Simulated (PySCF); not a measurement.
**Pu⁶⁵⁺, Am⁶⁶⁺: ionisation energies with spin-orbit coupling**

Aim: the ionisation energy of these ions from differences of total energies, at each level of theory, and how far each lands from the tabulated value where there is one.

Method: two-component X2C-1e, generalised determinants. Code: PySCF 2.14.0.

## Step 1: The atom as given

```
Elements                                  : plutonium (Z = 94), americium (Z = 95)
Basis                                     : one for each species, given in its step
Hamiltonian                               : two-component X2C-1e, Gaussian nucleus, no Breit or QED terms; spin-orbit coupling, run by run: off; screened by Boettger's factors
Core shells frozen in the correlated runs : [Ne] (for Pu⁶⁵⁺)
State 1                                   : Pu⁶⁵⁺: [Ar] 3d10 4s1; 4s1/2 filled at m_j = +1/2
State 2                                   : Am⁶⁶⁺: [Ar] 3d10 4s1; 4s1/2 filled at m_j = +1/2
Needed too, but not shown                 : Pu⁶⁶⁺ [Ar] 3d10 (1S), Am⁶⁷⁺ [Ar] 3d10 (1S)
Methods                                   : GHF, GMP2
```

The outer shells:

Pu65+ [Ar] 3d10 4s1
```
[Ar] core
3d [↑↓][↑↓][↑↓][↑↓][↑↓]
4s [↑ ]
```

Am66+ [Ar] 3d10 4s1
```
[Ar] core
3d [↑↓][↑↓][↑↓][↑↓][↑↓]
4s [↑ ]
```

All steps ran in one process of a driver on top of PySCF, which takes the settings above as its task.

The integrals over 122 functions and the set-up took 0.48 s of CPU time.

## Step 2: Pu⁶⁵⁺, method by method

Basis: an even-tempered Gaussian basis (15 s from 12 bohr⁻², ratio 2.8; 13 p from 16 bohr⁻², ratio 2.8; 8 d from 29 bohr⁻², ratio 2.8; 4 f from 62 bohr⁻², ratio 3).

#### GHF (spin-free)

Output:

```text
cycle= 1 E= -25761.4345755354  delta_E= -2.58e+04  |FDS-SDF|= 0.102
cycle= 2 E= -25761.4361447893  delta_E= -0.00157  |FDS-SDF|= 0.00764
cycle= 3 E= -25761.4361536263  delta_E= -8.84e-06  |FDS-SDF|= 0.000423
cycle= 4 E= -25761.4361536611  delta_E= -3.49e-08  |FDS-SDF|= 9.65e-06
cycle= 5 E= -25761.4361536611  delta_E= -2.91e-11  |FDS-SDF|= 8.44e-08
```

It used 4 s of CPU time after the integrals (shared host).

Occupied spinors (without spin-orbit coupling the j labels only name the start):

| spinor shell | electrons | mean energy (eV) | weight of the nominal j | rms radius (bohr) |
| --- | --- | --- | --- | --- |
| 1s1/2 | 2 | -126805.8 | 1.000 | 0.0148 |
| 2s1/2 | 2 | -27419.7 | 1.000 | 0.0597 |
| 2p1/2 | 2 | -23403.4 | 0.667 | 0.0569 |
| 2p3/2 | 4 | -23403.4 | 0.833 | 0.0569 |
| 3s1/2 | 2 | -9888.6 | 1.000 | 0.151 |
| 3p3/2 | 4 | -8752.7 | 0.833 | 0.155 |
| 3p1/2 | 2 | -8752.7 | 0.667 | 0.155 |
| 3d5/2 | 6 | -7818.6 | 0.800 | 0.141 |
| 3d3/2 | 4 | -7818.6 | 0.700 | 0.141 |
| 4s1/2 | 1 | -4863.2 | 1.000 | 0.310 |

M_J = 1/2, ⟨J²⟩ = 0.750, ⟨L²⟩ = 0.000, ⟨S²⟩ = 0.750.

#### GMP2 (spin-free)

No log was kept for this step.

It used 2.2 s of CPU time after the integrals (shared host).

With 19 electrons correlated and 70 very high virtual spinors dropped, the MP2 correlation energy is -0.75427 hartree. Largest pairs: 3d3/2-3d5/2 -0.1889, 3d5/2-3d5/2 -0.1350, 3d5/2-3p3/2 -0.0690, 3d3/2-3d3/2 -0.0585, 3d3/2-3p3/2 -0.0450.

#### GHF (screened spin-orbit)

Output:

```text
cycle= 1 E= -25854.9705468150  delta_E= -2.59e+04  |FDS-SDF|= 0.927
cycle= 2 E= -25855.0044976623  delta_E= -0.034  |FDS-SDF|= 0.0173
cycle= 3 E= -25855.0045314370  delta_E= -3.38e-05  |FDS-SDF|= 0.000805
cycle= 4 E= -25855.0045315509  delta_E= -1.14e-07  |FDS-SDF|= 3.72e-05
cycle= 5 E= -25855.0045315512  delta_E= -2.84e-10  |FDS-SDF|= 5.35e-07
```

CPU time 4 s on a shared host, the integrals not counted.

The outer occupied spinors:

| spinor shell | electrons | mean energy (eV) | weight of the nominal j | rms radius (bohr) |
| --- | --- | --- | --- | --- |
| 2p1/2 | 2 | -26579.3 | 1.000 | 0.0499 |
| 2p3/2 | 4 | -22295.8 | 1.000 | 0.0597 |
| 3s1/2 | 2 | -9881.5 | 1.000 | 0.151 |
| 3p1/2 | 2 | -9526.4 | 1.000 | 0.143 |
| 3p3/2 | 4 | -8475.5 | 1.000 | 0.160 |
| 3d3/2 | 4 | -7946.1 | 1.000 | 0.138 |
| 3d5/2 | 6 | -7732.1 | 1.000 | 0.142 |
| 4s1/2 | 1 | -4861.6 | 1.000 | 0.310 |

M_J = 1/2, ⟨J²⟩ = 0.750, ⟨L²⟩ = 0.188, ⟨S²⟩ = 0.938.

#### GMP2 (screened spin-orbit)

The driver printed no log here.

CPU time 0.96 s on a shared host, the integrals not counted.

With 19 electrons correlated and 70 very high virtual spinors dropped, the MP2 correlation energy is -0.75551 hartree. Largest pairs: 3d3/2-3d5/2 -0.1893, 3d5/2-3d5/2 -0.1340, 3d5/2-3p3/2 -0.0687, 3d3/2-3d3/2 -0.0581, 3d3/2-3p3/2 -0.0472.

## Step 3: Am⁶⁶⁺: the ladder of methods

Basis: an uncontracted even-tempered set (15 s from 13 bohr⁻², ratio 2.8; 13 p from 17 bohr⁻², ratio 2.8; 8 d from 29 bohr⁻², ratio 2.8; 4 f from 64 bohr⁻², ratio 3).

#### GHF (spin-free)

Output:

```text
cycle= 1 E= -26420.7507006842  delta_E= -2.64e+04  |FDS-SDF|= 0.107
cycle= 2 E= -26420.7522491694  delta_E= -0.00155  |FDS-SDF|= 0.00783
cycle= 3 E= -26420.7522580335  delta_E= -8.86e-06  |FDS-SDF|= 0.000426
cycle= 4 E= -26420.7522580670  delta_E= -3.35e-08  |FDS-SDF|= 9.65e-06
cycle= 5 E= -26420.7522580670  delta_E= -2.55e-11  |FDS-SDF|= 8.45e-08
```

It used 4.1 s of CPU time after the integrals (shared host).

Occupied spinors (without spin-orbit coupling the j labels only name the start):

| spinor shell | electrons | mean energy (eV) | weight of the nominal j | rms radius (bohr) |
| --- | --- | --- | --- | --- |
| 1s1/2 | 2 | -130139.6 | 1.000 | 0.0145 |
| 2s1/2 | 2 | -28236.7 | 1.000 | 0.0587 |
| 2p1/2 | 2 | -24021.9 | 0.667 | 0.0561 |
| 2p3/2 | 4 | -24021.9 | 0.833 | 0.0561 |
| 3s1/2 | 2 | -10193.5 | 1.000 | 0.148 |
| 3p3/2 | 4 | -9004.9 | 0.833 | 0.153 |
| 3p1/2 | 2 | -9004.9 | 0.667 | 0.153 |
| 3d3/2 | 4 | -8042.2 | 0.700 | 0.139 |
| 3d5/2 | 6 | -8042.2 | 0.800 | 0.139 |
| 4s1/2 | 1 | -5023.2 | 1.000 | 0.302 |

M_J = 1/2, ⟨J²⟩ = 0.750, ⟨L²⟩ = 0.000, ⟨S²⟩ = 0.750.

#### GMP2 (spin-free)

No log was kept for this step.

It used 2.2 s of CPU time after the integrals (shared host).

With 19 electrons correlated and 70 very high virtual spinors dropped, the MP2 correlation energy is -0.75541 hartree. Largest pairs: 3d3/2-3d5/2 -0.1890, 3d5/2-3d5/2 -0.1351, 3d5/2-3p3/2 -0.0691, 3d3/2-3d3/2 -0.0586, 3d3/2-3p3/2 -0.0450.

#### GHF (screened spin-orbit)

Output:

```text
cycle= 1 E= -26521.6058718658  delta_E= -2.65e+04  |FDS-SDF|= 0.969
cycle= 2 E= -26521.6417856714  delta_E= -0.0359  |FDS-SDF|= 0.018
cycle= 3 E= -26521.6418210744  delta_E= -3.54e-05  |FDS-SDF|= 0.000862
cycle= 4 E= -26521.6418212005  delta_E= -1.26e-07  |FDS-SDF|= 3.73e-05
cycle= 5 E= -26521.6418212008  delta_E= -2.69e-10  |FDS-SDF|= 5.31e-07
```

It used 4 s of CPU time after the integrals (shared host).

The outer occupied spinors:

| spinor shell | electrons | mean energy (eV) | weight of the nominal j | rms radius (bohr) |
| --- | --- | --- | --- | --- |
| 2p1/2 | 2 | -27378.8 | 1.000 | 0.0491 |
| 2p3/2 | 4 | -22861.5 | 1.000 | 0.0590 |
| 3s1/2 | 2 | -10185.9 | 1.000 | 0.149 |
| 3p1/2 | 2 | -9824.3 | 1.000 | 0.140 |
| 3p3/2 | 4 | -8713.7 | 1.000 | 0.158 |
| 3d3/2 | 4 | -8176.2 | 1.000 | 0.136 |
| 3d5/2 | 6 | -7951.4 | 1.000 | 0.141 |
| 4s1/2 | 1 | -5021.6 | 1.000 | 0.302 |

M_J = 1/2, ⟨J²⟩ = 0.750, ⟨L²⟩ = 0.198, ⟨S²⟩ = 0.948.

#### GMP2 (screened spin-orbit)

This step left no log, only its results.

CPU time 0.96 s on a shared host, the integrals not counted.

With 19 electrons correlated and 70 very high virtual spinors dropped, the MP2 correlation energy is -0.75685 hartree. Largest pairs: 3d3/2-3d5/2 -0.1894, 3d5/2-3d5/2 -0.1341, 3d5/2-3p3/2 -0.0687, 3d3/2-3d3/2 -0.0582, 3d3/2-3p3/2 -0.0473.

## Step 4: Differences of total energies

Ionisation energy: Pu⁶⁵⁺ [Ar] 3d10 4s1 [4s1/2^1, M_J = 1/2] → Pu⁶⁶⁺ [Ar] 3d10.

| method | value (eV) | less the reference (eV) |
| --- | --- | --- |
| GHF (spin-free) | 4862.9 | -27.1 |
| GMP2 (spin-free) | 4864.3 | -25.7 |
| GHF (screened spin-orbit) | 4861.4 | -28.6 |
| GMP2 (screened spin-orbit) | 4862.8 | -27.2 |

Reference: 4890 ± 30 eV (theoretical estimate listed by NIST; NIST Atomic Spectra Database, ionization energies). For this ion Breit and QED terms and the two-electron picture change, all absent here, are large against electron correlation. The spin-free rows have the spin-orbit operator switched off.

Ionisation energy: Am⁶⁶⁺ [Ar] 3d10 4s1 [4s1/2^1, M_J = 1/2] → Am⁶⁷⁺ [Ar] 3d10.

| method | value (eV) | less the reference (eV) |
| --- | --- | --- |
| GHF (spin-free) | 5023.0 | -27.0 |
| GMP2 (spin-free) | 5024.4 | -25.6 |
| GHF (screened spin-orbit) | 5021.3 | -28.7 |
| GMP2 (screened spin-orbit) | 5022.7 | -27.3 |

Reference: 5050 ± 40 eV (theoretical estimate listed by NIST; NIST Atomic Spectra Database, ionization energies). For this ion Breit and QED terms and the two-electron picture change, all absent here, are large against electron correlation. The spin-free rows have the spin-orbit operator switched off.

The differences also use runs on Pu⁶⁶⁺ [Ar] 3d10 (1S), Am⁶⁷⁺ [Ar] 3d10 (1S), which are not shown here.

## Step 5: Summary of results

```
                quantity                                                                              value
ionisation energy, Pu⁶⁵⁺  GHF (spin-free) 4862.9, GMP2 (screened spin-orbit) 4862.8 eV; reference 4890 ± 30
ionisation energy, Am⁶⁶⁺  GHF (spin-free) 5023.0, GMP2 (screened spin-orbit) 5022.7 eV; reference 5050 ± 40
```

In words: For the first difference the methods span 2.956 eV, from GHF (screened spin-orbit) (4861.4) to GMP2 (spin-free) (4864.3). The reference is uncertain or not like for like (spin-orbit coupling or other relativistic terms), so no ranking of close methods is drawn. Spin-orbit coupling moves the first difference by -1.571 eV at GMP2. All values hold for this basis alone; no basis-set limit was taken.
